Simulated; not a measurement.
# IrRu under changes of volume

One of the cells (13.932 Å³/atom); the others are scaled copies at fixed shape and fractional positions:

```
Ir Ru
1.0
     1.34814    0.77835    4.42578
    -1.34814    0.77835    4.42578
     0.00000   -1.55670    4.42578
Ir Ru
1 1
Cartesian
  0.0000 0.0000 0.0000
  0.0000 0.0000 6.6387
```

The cell comes from a database or a generator and needn't be the stable form of this composition.

```yaml
Program: an electronic-structure code
Functional: PBEsol
Potentials_or_basis: built-in PAW
Cutoff: "420 eV (not typed: the program's choice for these potentials)"
k_mesh: 11 × 11 × 11
Occupations: fermi-dirac, width 0.05 eV
Spin: no spin polarisation
```

```tsv
volume (Å³/atom)	energy over the lowest point (meV/atom)	pressure (GPa)
13.096	?	?
13.375	8.46	9.1
13.654	0.00	1.0
13.932	4.77	-6.2
14.211	21.25	-12.5
14.490	48.12	-18.1
14.768	84.15	-23.1
```

Problem. What does the run at 13.096 Å³/atom give?

Solution. Energy over the lowest point 31.85 meV/atom; pressure 18.2 GPa.

Worked out: A Birch-Murnaghan fit of order 3 (a polynomial in V^(-2/3)) to the other rows has its minimum at 13.69 Å³/atom with B0 = V·E''(V) = 367 GPa and B' = 4.8 at fixed shape and positions, which overstates the stiffness. It gives 31.79 meV/atom at 13.096 Å³/atom, against the run's 31.85, and -dE/dV = 18.0 GPa, against 18.2.

Energies are extrapolated to zero smearing.

Caveats: the PAW data sets come from PBE, with cores solved anew for the run's functional, which leaves a small shift of forces and pressure.

Time and hardware: 7 timed runs behind this (PBEsol single point; inputs of 2 atoms) took 2.7 to 4.1 s of wall time each (median 2.8 s), on one thread of Intel Xeon at 2.3 GHz. Launch command: `dft run input.yaml --threads 1 --pin off --max-ram 3584MiB --backend cpu --events-out ev --progress --plain --runs-dir out`. The hosts were shared, and the program was a development build.
